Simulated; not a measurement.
The system is MoRu.

```
CELL_PARAMETERS angstrom
2.77741 0.00000 0.00000
-1.38871 2.40531 0.00000
0.00000 0.00000 4.46371
ATOMIC_POSITIONS crystal
Ru 0.33333 0.66667 0.50000
Mo 0.66667 0.33333 0.00000
```

The cell comes from a database or a generator and needn't be the stable form of this composition.

- Program: an electronic-structure code
- Task: relaxation of cell and atoms
- Functional: r2SCAN
- Dispersion: rVV10
- Potentials or basis: built-in PAW
- Cutoff: 500 eV (not typed: the program's choice for these potentials)
- k mesh: 11 × 11 × 6
- Occupations: fermi-dirac, width 0.05 eV
- Spin: no spin polarisation

At the start: volume 14.91 Å³/atom.

How do energy, volume and symmetry change on relaxing?

It ends after 5 steps and the volume is 14.43 Å³/atom (-3.2 %); space group P-6m2 (No. 187, to 0.05 Å).

Step by step:
```
step  energy change (eV)  largest force (eV/Å)  volume (Å³)
   1              0.0000                0.0000        29.82
   2             -0.0294                0.0000        28.95
   3             -0.0297                0.0000        28.85
   4             -0.0297                0.0000        28.86
   5             -0.0292                0.0000        28.86
```

Final structure:
```
Ru Mo
1.0
     2.75205    0.00000    0.00000
    -1.37602    2.38334    0.00000
     0.00000    0.00000    4.39989
Ru Mo
1 1
Direct
  0.33333 0.66667 0.50000
  0.66667 0.33333 0.00000
```

Caveat: the plane-wave basis is chosen anew once the cell has moved, so the energies of steps on either side of that aren't comparable; pairwise dispersion overbinds metals, which lowers pressure and volume; the PAW data sets come from PBE, with cores solved anew for the run's functional, which leaves a small shift of forces and pressure.

Run time: the run behind this (2 atoms in its input) took 40 s (wall time) on 2 threads of Arm Neoverse V1, with a peak memory of 0.48 GiB. Command: `dft run input.yaml --threads 2 --pin off --max-ram 5632MiB --backend cpu --events-out ev --progress --plain --runs-dir out`. The host was shared, and the program was a development build.
